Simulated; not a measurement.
# TiSi: from a guess to a relaxed structure, part 2 of 3

Aim: relax a trial structure of TiSi and see where it ends.

DFT PBE, scalar-relativistic, plane waves, PAW. Earlier steps stand in the parts before.

## Step 3: A loose first relaxation

The input, input.yaml:

```yaml
crystal:
  lattice:
    - [3.61800003, 0.0, 0.0]
    - [0.0, 6.4920001, 0.0]
    - [0.0, 0.0, 4.97300005]
  atoms:
    - { symbol: Ti, position: [0.0, 0.5, 0.0] }
    - { symbol: Ti, position: [0.5, 0.5, 0.5] }
    - { symbol: Ti, position: [0.5, 0.0, 0.5] }
    - { symbol: Ti, position: [0.0, 0.0, 0.0] }
    - { symbol: Si, position: [0.0, 0.76599997, 0.625] }
    - { symbol: Si, position: [0.0, 0.23400003, 0.625] }
    - { symbol: Si, position: [0.5, 0.28799999, 0.078] }
    - { symbol: Si, position: [0.5, 0.71200001, 0.078] }
basis:
  ecutwfc: 420
kpoints:
  mp_grid: { grid: [6, 4, 4] }
hamiltonian:
  xc: pbe
scf:
  occupations: { method: gaussian, width: 0.1 }
  lower_state_search: "off"
output:
  forces: true
  stress: true
  eigenvalues: true
relax:
  adjacent_minimum: "off"
  f_tol: 0.04
  max_steps: 70
  cell: { stress_tol: 0.4 }
```

Run with:

```console
$ dft run input.yaml --threads 1 --pin off --max-ram 2560MiB --backend cpu --events-out ev --progress --plain --runs-dir out
```

Log:

```text
Warning: RAYON_NUM_THREADS=1 ignored (pool sized by the plan → 1); use --threads N
Engine: dft, x86_64-unknown-linux-gnu
Pseudopotentials: kind: paw
Pseudopotential: Ti, paw, valence charge 12, recommended cutoff 420 eV (normal), Ti.paw
Pseudopotential: Si, paw, valence charge 4, recommended cutoff 420 eV (normal), Si.paw
Functional definition: PBE
  parameter kappa = 0.804
  parameter beta = 0.06672455060314922
  exchange = pbe_x(kappa = kappa, mu = beta*pi^2/3)
  correlation = pbe_c(beta = beta)
Crystal: 8 atoms, lattice volume = 116.806 Å³
Basis set: ecut = 420 eV, 2281 PW (Γ), exchange–correlation on 50×90×72 points (8 copies of the dense FFT grid, shifted against one another)
Bands: 40, of which v1, the nominal top of the filled ones, is band 32 counted from 1 (31 counted from 0)
Symmetry: 4 space group operations
Space group: Pmm2 (ITA 25), of the structure as read, at distance tolerance 4.9e-5 Å
k-points: 36 of 96 (time reversal used)
Non-local potential: Ti, projectors of the file, l = 0: 3, l = 1: 2, l = 2: 3, l = 3: 1
Non-local potential: Si, projectors of the file, l = 0: 2, l = 1: 2, l = 2: 2
PAW form: soft (Blöchl's): semilocal exchange-correlation on the pseudo side does not see the compensation charge
PAW one-centre angular grid: Ti, 590 points (default); XC on 64 Gauss nodes
PAW one-centre angular grid: Si, 110 points (default); XC on 64 Gauss nodes
Initial density: superposition of atomic densities (neutral atoms: chi_scale 0, normalization atom), corrected by the library's trained network
Initial wavefunctions: pseudopotential atomic-orbital guess
Functional: x = pbe(κ = 0.804, μ = 0.2195149727645171), c = pbe(β = 0.06672455060314922)
SCF iter   1: F=—  HF=-12542.772521 eV  |F-HF|=—  |Δ(HF+E_count)|=         —  Δρ=6.02e-3  dr2=4.65e-2  ethr=1.77e-3  ⟨swp⟩=5.5  Hψ=5965  notcnv=0
preconditioner: auto → Kerker (q_TF=auto, 2.468 Å⁻¹)  [metal: Δε(μ)=0.027 eV  Ē_g=4.840 eV  σ=0.100 eV  W_gap=0.15  n_scr=32 (ndim 8)  ℏωp=19.4 eV  f_vac=0.000  D(μ)=5.37/eV (n_scr^D=42)]
SCF iter   2: F=—  HF=-12542.770120 eV  |F-HF|=—  |Δ(HF+E_count)|=   2.40e-3  Δρ=3.39e-3  dr2=1.40e-2  ethr=7.27e-5  ⟨swp⟩=1.1  Hψ=1731  notcnv=0
SCF iter   3: F=—  HF=-12542.769300 eV  |F-HF|=—  |Δ(HF+E_count)|=   8.19e-4  Δρ=5.26e-4  dr2=3.64e-4  ethr=2.18e-5  ⟨swp⟩=2.0  Hψ=1771  notcnv=0
SCF iter   4: F=—  HF=-12542.769249 eV  |F-HF|=—  |Δ(HF+E_count)|=   5.16e-5  Δρ=1.32e-4  dr2=2.18e-5  ethr=5.69e-7  ⟨swp⟩=2.0  Hψ=1905  notcnv=0
SCF iter   5: F=—  HF=-12542.769149 eV  |F-HF|=—  |Δ(HF+E_count)|=   9.91e-5  Δρ=4.95e-5  dr2=2.94e-6  ethr=3.40e-8  ⟨swp⟩=2.0  Hψ=2298  notcnv=0
SCF iter   6: F=—  HF=-12542.769149 eV  |F-HF|=—  |Δ(HF+E_count)|=   4.34e-7  Δρ=1.74e-5  dr2=3.19e-7  ethr=4.59e-9  ⟨swp⟩=2.0  Hψ=2384  notcnv=0
SCF iter   7: F=-12542.769149 eV  HF=-12542.769149 eV  |F-HF|=3.09e-9  |Δ(HF+E_count)|=   3.42e-8  Δρ=3.22e-6  dr2=1.21e-8  ethr=1.56e-10  ⟨swp⟩=8.9  Hψ=5621  notcnv=0
SCF 1 converged in 7 iterations: F = -12542.769149 eV  dr2 = 1.21e-8
relax step   1: F+E_penalty+E_count = -12542.76914900 eV  Δ(F+E_penalty+E_count) = +0.000e0 eV  max|allowed force component| = 3.382e0 eV/Å  Δτ_max = 0.0000 Å  P = +17.513 GPa  Ω = 116.806 Å³  (7 SCF iters, dr2 threshold 1.00e-7 eV, accepted)
Crystal: 8 atoms, lattice volume = 121.705 Å³
Basis set: ecut = 420 eV, 2375 PW (Γ), exchange–correlation on 50×90×72 points (8 copies of the dense FFT grid, shifted against one another)
Initial density: handed on by an earlier stage of this run
Initial wavefunctions: those handed on with the density
iter 1 solved again at ethr=1.90e-3 eV; its pass at ethr=3.10e-3 eV (dr2=1.22e0 eV) is discarded
SCF iter   1: F=—  HF=-12544.741755 eV  |F-HF|=—  |Δ(HF+E_count)|=         —  Δρ=1.96e-2  dr2=1.22e0  ethr=1.90e-3  ⟨swp⟩=1.0  Hψ=7544  notcnv=0
preconditioner: auto → Kerker (q_TF=auto, 2.451 Å⁻¹)  [metal: Δε(μ)=0.022 eV  Ē_g=4.759 eV  σ=0.100 eV  W_gap=0.12  n_scr=32 (ndim 8)  ℏωp=19.0 eV  f_vac=0.000  D(μ)=6.90/eV (n_scr^D=64)]
SCF iter   2: F=—  HF=-12544.626990 eV  |F-HF|=—  |Δ(HF+E_count)|=   1.15e-1  Δρ=9.42e-3  dr2=2.89e-1  ethr=1.90e-3  ⟨swp⟩=2.1  Hψ=1681  notcnv=0
SCF iter   3: F=—  HF=-12544.579620 eV  |F-HF|=—  |Δ(HF+E_count)|=   4.74e-2  Δρ=1.77e-3  dr2=6.95e-3  ethr=4.52e-4  ⟨swp⟩=2.1  Hψ=2073  notcnv=0  defer=1
SCF iter   4: F=—  HF=-12544.578651 eV  |F-HF|=—  |Δ(HF+E_count)|=   9.70e-4  Δρ=7.15e-4  dr2=6.72e-4  ethr=1.09e-5  ⟨swp⟩=2.0  Hψ=2018  notcnv=0  defer=2
SCF iter   5: F=—  HF=-12544.578441 eV  |F-HF|=—  |Δ(HF+E_count)|=   2.09e-4  Δρ=2.03e-4  dr2=5.05e-5  ethr=1.05e-6  ⟨swp⟩=2.3  Hψ=2386  notcnv=0  defer=2
SCF iter   6: F=—  HF=-12544.578437 eV  |F-HF|=—  |Δ(HF+E_count)|=   4.22e-6  Δρ=4.68e-5  dr2=2.38e-6  ethr=7.88e-8  ⟨swp⟩=2.2  Hψ=1952  notcnv=0  defer=2
SCF iter   7: F=-12544.578437 eV  HF=-12544.578437 eV  |F-HF|=7.92e-8  |Δ(HF+E_count)|=   1.19e-7  Δρ=9.44e-6  dr2=1.42e-7  ethr=1.25e-9  ⟨swp⟩=6.7  Hψ=6411  notcnv=0
SCF 2 converged in 7 iterations: F = -12544.578437 eV  dr2 = 1.42e-7
relax step   2: F+E_penalty+E_count = -12544.57843705 eV  Δ(F+E_penalty+E_count) = -1.809e0 eV  max|allowed force component| = 1.850e0 eV/Å  Δτ_max = 0.0951 Å  P = +5.179 GPa  Ω = 121.705 Å³  energy of the carried Pulay correction = -8.195e-4 eV  (7 SCF iters, dr2 threshold 8.00e-7 eV, accepted)
Crystal: 8 atoms, lattice volume = 121.380 Å³
Basis set: ecut = 420 eV, 2365 PW (Γ), exchange–correlation on 50×90×72 points (8 copies of the dense FFT grid, shifted against one another)
iter 1 solved again at ethr=1.74e-3 eV; its pass at ethr=3.10e-3 eV (dr2=1.11e0 eV) is discarded
SCF iter   1: F=—  HF=-12545.690744 eV  |F-HF|=—  |Δ(HF+E_count)|=         —  Δρ=2.05e-2  dr2=1.11e0  ethr=1.74e-3  ⟨swp⟩=1.0  Hψ=7934  notcnv=0
preconditioner: auto → Kerker (q_TF=auto, 2.452 Å⁻¹)  [metal: Δε(μ)=0.023 eV  Ē_g=4.875 eV  σ=0.100 eV  W_gap=0.13  n_scr=32 (ndim 8)  ℏωp=19.1 eV  f_vac=0.000  D(μ)=4.81/eV (n_scr^D=38)]
SCF iter   2: F=—  HF=-12545.601006 eV  |F-HF|=—  |Δ(HF+E_count)|=   8.97e-2  Δρ=9.23e-3  dr2=2.33e-1  ethr=1.74e-3  ⟨swp⟩=2.4  Hψ=1734  notcnv=0
SCF iter   3: F=—  HF=-12545.572877 eV  |F-HF|=—  |Δ(HF+E_count)|=   2.81e-2  Δρ=1.78e-3  dr2=5.23e-3  ethr=3.64e-4  ⟨swp⟩=2.1  Hψ=1906  notcnv=0  defer=3
SCF iter   4: F=—  HF=-12545.572117 eV  |F-HF|=—  |Δ(HF+E_count)|=   7.60e-4  Δρ=7.16e-4  dr2=7.31e-4  ethr=8.17e-6  ⟨swp⟩=2.0  Hψ=2145  notcnv=0  defer=3
SCF iter   5: F=—  HF=-12545.571958 eV  |F-HF|=—  |Δ(HF+E_count)|=   1.59e-4  Δρ=1.74e-4  dr2=4.24e-5  ethr=1.14e-6  ⟨swp⟩=2.8  Hψ=2704  notcnv=0  defer=3
SCF iter   6: F=—  HF=-12545.571955 eV  |F-HF|=—  |Δ(HF+E_count)|=   2.76e-6  Δρ=5.03e-5  dr2=3.27e-6  ethr=6.63e-8  ⟨swp⟩=2.2  Hψ=2023  notcnv=0  defer=3
SCF iter   7: F=-12545.571955 eV  HF=-12545.571955 eV  |F-HF|=8.06e-8  |Δ(HF+E_count)|=   2.39e-7  Δρ=1.26e-5  dr2=1.90e-7  ethr=1.25e-9  ⟨swp⟩=8.4  Hψ=6588  notcnv=0
SCF 3 converged in 7 iterations: F = -12545.571955 eV  dr2 = 1.90e-7
relax step   3: F+E_penalty+E_count = -12545.57195457 eV  Δ(F+E_penalty+E_count) = -9.935e-1 eV  max|allowed force component| = 5.184e-1 eV/Å  Δτ_max = 0.1303 Å  P = +1.126 GPa  Ω = 121.380 Å³  energy of the carried Pulay correction = -7.662e-4 eV  (7 SCF iters, dr2 threshold 8.00e-7 eV, accepted)
[... from here on, the SCF cycles and remarks between the steps are left out ...]
relax step   4: F+E_penalty+E_count = -12545.95829452 eV  Δ(F+E_penalty+E_count) = -3.863e-1 eV  max|allowed force component| = 2.799e-1 eV/Å  Δτ_max = 0.1071 Å  P = +1.013 GPa  Ω = 118.275 Å³  energy of the carried Pulay correction = -2.493e-4 eV  (7 SCF iters, dr2 threshold 8.00e-7 eV, accepted)
relax step   5: F+E_penalty+E_count = -12546.06080657 eV  Δ(F+E_penalty+E_count) = -1.025e-1 eV  max|allowed force component| = 1.291e-1 eV/Å  Δτ_max = 0.1230 Å  P = +2.176 GPa  Ω = 114.972 Å³  energy of the carried Pulay correction = +3.157e-4 eV  (6 SCF iters, dr2 threshold 8.00e-7 eV, accepted)
relax step   6: F+E_penalty+E_count = -12546.04023407 eV  Δ(F+E_penalty+E_count) = +2.057e-2 eV  max|allowed force component| = 2.534e-1 eV/Å  Δτ_max = 0.0852 Å  P = +3.657 GPa  Ω = 112.836 Å³  energy of the carried Pulay correction = +6.898e-4 eV  (6 SCF iters, dr2 threshold 8.00e-7 eV, rejected (line search))
relax step   7: F+E_penalty+E_count = -12546.10808506 eV  Δ(F+E_penalty+E_count) = -4.728e-2 eV  max|allowed force component| = 1.519e-1 eV/Å  Δτ_max = 0.0156 Å  P = +0.307 GPa  Ω = 116.080 Å³  energy of the carried Pulay correction = +1.244e-4 eV  (8 SCF iters, accepted)
relax step   8: F+E_penalty+E_count = -12546.11534117 eV  Δ(F+E_penalty+E_count) = -7.256e-3 eV  max|allowed force component| = 1.561e-3 eV/Å  Δτ_max = 0.0376 Å  P = +0.219 GPa  Ω = 115.750 Å³  energy of the carried Pulay correction = +1.812e-4 eV  (6 SCF iters, dr2 threshold 8.00e-7 eV, accepted)
relax step   9: F+E_penalty+E_count = -12546.11775795 eV  Δ(F+E_penalty+E_count) = -2.417e-3 eV  max|allowed force component| = 3.176e-3 eV/Å  Δτ_max = 0.0009 Å  P = -0.159 GPa  Ω = 116.233 Å³  energy of the carried Pulay correction = +9.806e-5 eV  (6 SCF iters, dr2 threshold 8.00e-7 eV, accepted)
relax step  10: F+E_penalty+E_count = -12546.14865863 eV  Δ(F+E_penalty+E_count) = -3.090e-2 eV  max|allowed force component| = 3.172e-3 eV/Å  Δτ_max = 0.0000 Å  P = +0.295 GPa  Ω = 116.233 Å³  stress off target by 1.14e0 GPa  SCF on the basis re-selected at this cell (its energy is not comparable with the rows above)  (6 SCF iters)
relax step  11: F+E_penalty+E_count = -12546.15136967 eV  Δ(F+E_penalty+E_count) = -2.711e-3 eV  max|allowed force component| = 2.189e-3 eV/Å  Δτ_max = 0.0008 Å  P = +0.067 GPa  Ω = 116.327 Å³  energy of the carried Pulay correction = -1.697e-5 eV  (6 SCF iters, dr2 threshold 8.00e-7 eV, accepted)
iter 1 solved again at ethr=1.37e-7 eV; its pass at ethr=3.10e-3 eV (dr2=8.77e-5 eV) is discarded
SCF iter   1: F=—  HF=-12546.151376 eV  |F-HF|=—  |Δ(HF+E_count)|=         —  Δρ=6.95e-5  dr2=1.23e-7  ethr=1.37e-7  ⟨swp⟩=3.2  Hψ=9285  notcnv=0
preconditioner: auto → Kerker (q_TF=auto, 2.470 Å⁻¹)  [metal: Δε(μ)=0.044 eV  Ē_g=5.234 eV  σ=0.100 eV  W_gap=0.24  n_scr=38 (ndim 8)  ℏωp=19.5 eV  f_vac=0.000  D(μ)=4.15/eV (n_scr^D=38)]
SCF iter   2: F=—  HF=-12546.151373 eV  |F-HF|=—  |Δ(HF+E_count)|=   2.98e-6  Δρ=3.52e-5  dr2=3.12e-8  ethr=1.93e-10  ⟨swp⟩=2.1  Hψ=2389  notcnv=0
iter 3 did not close the SCF: its close was put off for the readings that it lacked (scf_convergence_deferred on its scf_iter line)
SCF iter   3: F=-12546.151377 eV  HF=-12546.151377 eV  |F-HF|=4.60e-9  |Δ(HF+E_count)|=   3.10e-6  Δρ=1.52e-6  dr2=3.44e-10  ethr=4.88e-11  ⟨swp⟩=1.0  Hψ=1441  notcnv=0
iter 4 did not close the SCF: its close was put off for the readings that it lacked (scf_convergence_deferred on its scf_iter line)
SCF iter   4: F=-12546.151377 eV  HF=-12546.151377 eV  |F-HF|=1.09e-11  |Δ(HF+E_count)|=   4.71e-9  Δρ=3.11e-7  dr2=5.44e-11  ethr=1.00e-12  ⟨swp⟩=1.5  Hψ=1534  notcnv=0
iter 5 did not close the SCF: its close was put off for the readings that it lacked (scf_convergence_deferred on its scf_iter line)
SCF iter   5: F=-12546.151377 eV  HF=-12546.151377 eV  |F-HF|=3.64e-12  |Δ(HF+E_count)|=  2.55e-11  Δρ=9.14e-8  dr2=8.34e-12  ethr=1.00e-12  ⟨swp⟩=1.0  Hψ=1440  notcnv=0
iter 6 did not close the SCF: its close was put off for the readings that it lacked (scf_convergence_deferred on its scf_iter line)
SCF iter   6: F=-12546.151377 eV  HF=-12546.151377 eV  |F-HF|=3.64e-12  |Δ(HF+E_count)|=  1.82e-12  Δρ=1.99e-8  dr2=4.63e-13  ethr=1.00e-12  ⟨swp⟩=1.0  Hψ=1440  notcnv=0
SCF iter   7: F=-12546.151377 eV  HF=-12546.151377 eV  |F-HF|=0.00e0  |Δ(HF+E_count)|=  1.82e-12  Δρ=6.14e-9  dr2=3.08e-14  ethr=1.00e-12  ⟨swp⟩=1.6  Hψ=3110  notcnv=0
SCF 12 converged in 7 iterations: F = -12546.151377 eV  dr2 = 3.08e-14
relax step  12: F+E_penalty+E_count = -12546.15137655 eV  Δ(F+E_penalty+E_count) = -6.874e-6 eV  max|allowed force component| = 2.192e-3 eV/Å  Δτ_max = 0.0000 Å  P = +0.067 GPa  Ω = 116.327 Å³  stress off target by 2.00e-1 GPa  SCF on the basis re-selected at this cell (its energy is not comparable with the rows above)  (7 SCF iters)
basis re-selected at this cell: Δ(F+E_penalty+E_count) = -6.874e-6 eV, ΔP = +0.000 GPa vs the last step (what re-selecting the basis moved, of the pressure what is left beyond the Pulay correction that the steps carried, after the strain that the cell walked since its last selection, with what the two solves' SCF thresholds leave and, on support functions, any second-order correction that the steps lacked; it is no measure of the basis error at this ecutwfc). This SCF's stress stands 2.00e-1 GPa from its target on what of the cell is left free (relax.cell.stress_tol is 4.00e-1 GPa) and its largest allowed force component is 2.19e-3 eV/Å (relax.f_tol is 4.00e-2 eV/Å): within both
SCF converged after 7 iterations
Free energy (F): -12546.151377 eV
Harris-Foulkes:  -12546.151377 eV  (|F-HF|=0.00e0)
Internal energy: -12546.130618 eV  (E = F + TS)
E sigma→0 (E₀):  -12546.140997 eV
Entropy (-TS):   -0.020759 eV (-2.595 meV/atom)
Fermi energy:    13.587630 eV
--- Per-component energies (eV) ---
  E_band       = -505.824536
  E_kinetic    = 1268.089378
  E_local      = -3831.881136  (includes V_loc(G=0)·N_el)
  E_nonlocal   = 135.285299
  E_hartree    = 1652.974847
  E_xc         = -619.112511
  E_vxc        = -686.413019  (∫ρ·V_xc dr)
  E_paw        = -6243.337348  (= ΣΔE_a)
  E_vpaw       = -696.855268  (= ΣTr[D̂ρ^β])
  E_aug_tail   = 0.000517  (compensation charges beyond the density's cutoff)
  E_ewald      = -4908.149664
  E_smearing   = -0.020759  (= −TS)
  E_closure    = -0.000000  (closes the sum)
  Σ components = -12546.151377   (vs F -12546.151377, Δ=0.00e0)
--- Forces (eV/Å), atoms counted from 1 ---
  atom   1  Ti     0.00000000     0.00000000     0.00091195
  atom   2  Ti     0.00000000     0.00000000    -0.00004269
  atom   3  Ti     0.00000000     0.00000000     0.00076008
  atom   4  Ti     0.00000000     0.00000000    -0.00027790
  atom   5  Si     0.00000000    -0.00219250    -0.00036178
  atom   6  Si     0.00000000     0.00219250    -0.00036178
  atom   7  Si     0.00000000    -0.00064905    -0.00031397
  atom   8  Si     0.00000000     0.00064905    -0.00031397
  max |Σ_I F_I| component: 4.77e-8 eV/Å
--- Stress (GPa, compression-positive) ---
       -0.028971       0.000000       0.000000
        0.000000       0.199906       0.000000
        0.000000       0.000000       0.031458
  P = ⅓ Tr σ = 0.0675 GPa (0.675 kbar)
--- Band table (eV; the first three rows and the last of 36) ---
  k-point 0: bands = ["-43.1471", "-43.1453", "-42.9995", "-42.9982", "-19.6179", "-19.5950", "-19.5907", "-19.5762", "-19.5554", "-19.5516", "-19.4571", "-19.4325", "-19.1187", "-19.1170", "-19.0307", "-19.0292", "1.6653", "2.9810", "6.9636", "7.8039", "8.8100", "9.6698", "9.7973", "10.0036", "10.5817", "11.0607", "11.4718", "11.6783", "12.2615", "12.2929", "12.5589", "12.6872", "13.0523", "14.0304", "14.3123", "15.0437", "15.3117", "15.6998", "15.7804", "15.8071"]
  k-point 1: bands = ["-43.1254", "-43.1238", "-43.0211", "-43.0198", "-19.5936", "-19.5549", "-19.5203", "-19.5158", "-19.4931", "-19.4896", "-19.4799", "-19.4532", "-19.1843", "-19.1824", "-19.1218", "-19.1192", "2.2246", "3.3979", "6.1419", "6.6977", "7.5720", "9.7681", "10.2364", "10.4442", "11.4885", "11.5303", "11.7894", "12.1327", "12.4478", "12.9849", "13.1913", "13.2568", "13.3379", "13.7369", "14.2798", "14.8522", "14.8599", "14.9266", "15.1930", "15.5312"]
  k-point 2: bands = ["-43.0733", "-43.0733", "-43.0718", "-43.0718", "-19.5360", "-19.5360", "-19.5037", "-19.5037", "-19.3404", "-19.3404", "-19.3376", "-19.3376", "-19.3291", "-19.3291", "-19.3250", "-19.3250", "3.8165", "3.8166", "4.6479", "4.6479", "9.0057", "9.0057", "11.4942", "11.4943", "11.5580", "11.5580", "11.6194", "11.6194", "12.4242", "12.4242", "14.0833", "14.0833", "14.1867", "14.1867", "14.3475", "14.3475", "14.4854", "14.4854", "14.7252", "14.7253"]
  k-point 35: bands = ["-43.0704", "-43.0704", "-43.0703", "-43.0702", "-19.6654", "-19.6654", "-19.6653", "-19.6653", "-19.5149", "-19.5148", "-19.5147", "-19.5147", "-19.0252", "-19.0252", "-19.0251", "-19.0250", "5.6274", "5.6274", "5.6274", "5.6274", "7.6766", "7.6766", "7.6768", "7.6768", "10.7046", "10.7048", "10.7049", "10.7051", "12.5733", "12.5734", "12.5735", "12.5736", "15.1164", "15.1165", "15.1166", "15.1167", "15.7254", "15.7254", "15.7256", "15.7256"]
--- Relaxed structure (10 steps of the walk, 9 accepted, 2 SCFs on fresh bases) ---
  F+E_penalty+E_count = -12546.15137655 eV   max|allowed force component| = 2.192e-3 eV/Å   (the final SCF, on the basis selected at the relaxed cell)
  cell:  # Å, volume = 116.3270 Å³
    - [3.711418963793634, 0.0, 0.0]
    - [0.0, 7.638642881834382, 0.0]
    - [0.0, 0.0, 4.103216906028454]
  atoms:
    - { symbol: Ti, position: [9.149231797865855e-36, 0.5, 0.05070504667937088] }
    - { symbol: Ti, position: [0.5, 0.5, 0.5507207691804304] }
    - { symbol: Ti, position: [0.5, -3.340117547088468e-20, 0.5507256349509173] }
    - { symbol: Ti, position: [9.149231797865855e-36, -3.340117547088468e-20, 0.050743496403777] }
    - { symbol: Si, position: [-1.0812728488386917e-35, 0.7500248330034024, 0.5507777351701855] }
    - { symbol: Si, position: [-2.4120702012555433e-35, 0.24997516699659755, 0.5507777351701855] }
    - { symbol: Si, position: [0.5, 0.25000585889279986, 0.050774791222566604] }
    - { symbol: Si, position: [0.5, 0.7499941411072002, 0.050774791222566604] }
```

It took 6.7 min on 1 thread of AMD EPYC (Zen 3), shared host; peak memory 0.45 GiB.

Step by step:

| step | energy from step 1 (eV/cell) | largest force component (eV/Å) | pressure (GPa) | volume (Å³) |
| --- | --- | --- | --- | --- |
| 1 | 0.0000 | 3.3818 | 17.51 | 116.81 |
| 2 | -1.8093 | 1.8501 | 5.18 | 121.71 |
| 3 | -2.8028 | 0.5184 | 1.13 | 121.38 |
| 4 | -3.1891 | 0.2799 | 1.01 | 118.28 |
| 5 | -3.2917 | 0.1291 | 2.18 | 114.97 |
| 6 | -3.2711 | 0.2534 | 3.66 | 112.84 |
| 7 | -3.3389 | 0.1519 | 0.31 | 116.08 |
| 8 | -3.3462 | 0.0016 | 0.22 | 115.75 |
| 9 | -3.3486 | 0.0032 | -0.16 | 116.23 |
| 10 | -3.3795 | 0.0032 | 0.30 | 116.23 |
| 11 | -3.3822 | 0.0022 | 0.07 | 116.33 |
| 12 | -3.3822 | 0.0022 | 0.07 | 116.33 |

Step 1 is the start. Steps 10, 12 each repeat the geometry before them on a plane-wave basis chosen anew, so the energy can jump there without any move. Step 6 was tried and not accepted.

|  | before | after | change |
| --- | --- | --- | --- |
| a (Å) | 3.618 | 3.711 | +2.6 % |
| b (Å) | 6.492 | 7.639 | +17.7 % |
| c (Å) | 4.973 | 4.103 | -17.5 % |
| volume (Å³/atom) | 14.60 | 14.54 | -0.4 % |
| shortest distance (Å) | 2.306 | 2.663 | +15.5 % |
| space group (0.01 Å) | Pmm2 | Cmmm | changed |

## Step 4: Spin check on a coarse mesh

The input, input.yaml:

```yaml
crystal:
  lattice:
    - [1.8557094819, -2.051608453, 0.0]
    - [1.8557094819, 2.051608453, 0.0]
    - [0.0, 0.0, 3.8193214409]
  atoms:
    - { symbol: Ti, position: [0.5, 0.5, 0.0], spin: 1.0 }
    - { symbol: Si, position: [0.0, 0.0, 0.5] }
basis:
  ecutwfc: 420
kpoints:
  mp_grid: { grid: [6, 6, 4] }
hamiltonian:
  xc: pbe
scf:
  occupations: { method: gaussian, width: 0.1 }
  lower_state_search: "off"
output:
  forces: true
  stress: true
  eigenvalues: true
  populations: true
magnetization:
  spin_polarized: true
```

Run with:

```console
$ dft run input.yaml --threads 1 --pin off --max-ram 2560MiB --backend cpu --events-out ev --progress --plain --runs-dir out
```

Log, shortened:

```text
[...]
SCF converged after 16 iterations
Magnetization: -0.0000 μB (8.0000 up, 8.0000 down)
Absolute magnetization: 0.0000 μB (∫|ρ↑−ρ↓|, with the PAW one-centre terms)
Spin contamination: 0.0000 ħ² per cell (⟨S²⟩ above its minimum at these occupations)
Per-site moments (μB) at R_I (Å): [(-4.253913697035878e-6, 1.0984017397489567), (8.862503598755191e-7, 1.0984017397489567)]
Free energy (F): -3136.526423 eV
[...]
        0.000000      -0.000000      -0.253613
  P = ⅓ Tr σ = 0.1563 GPa (1.563 kbar)
--- Band table (eV; the first three rows and the last of 78) ---
  k-point 0 ↑: bands = ["-43.1314", "-19.5436", "-19.1136", "-19.0250", "1.6677", "11.0641", "11.6767", "12.2563", "15.3288", "15.7971", "16.6864", "18.7876", "19.3250"]
[...]
--- Löwdin populations: 2 sites ---
  site symbol       q [e]    m [muB]
     0     Ti     11.6212    -0.0000
     1     Si      4.2454     0.0000
  spilling = 0.008343 (of n_electrons = 16.000000)
```

Wall time 6.8 s (1 thread of AMD EPYC (Zen 3), shared host); peak memory 0.32 GiB.

By site:

| atom | Löwdin electrons |
| --- | --- |
| Ti1 | 11.62 |
| Si2 | 4.25 |

The same cell is solved with trial moments on Ti. The largest site moment that stays is 0.00 μB and the cell's total 0.00 μB. The workflow keeps spin only above 0.25 μB on a site, so the next run goes without spin.

[end of part 2 of 3]
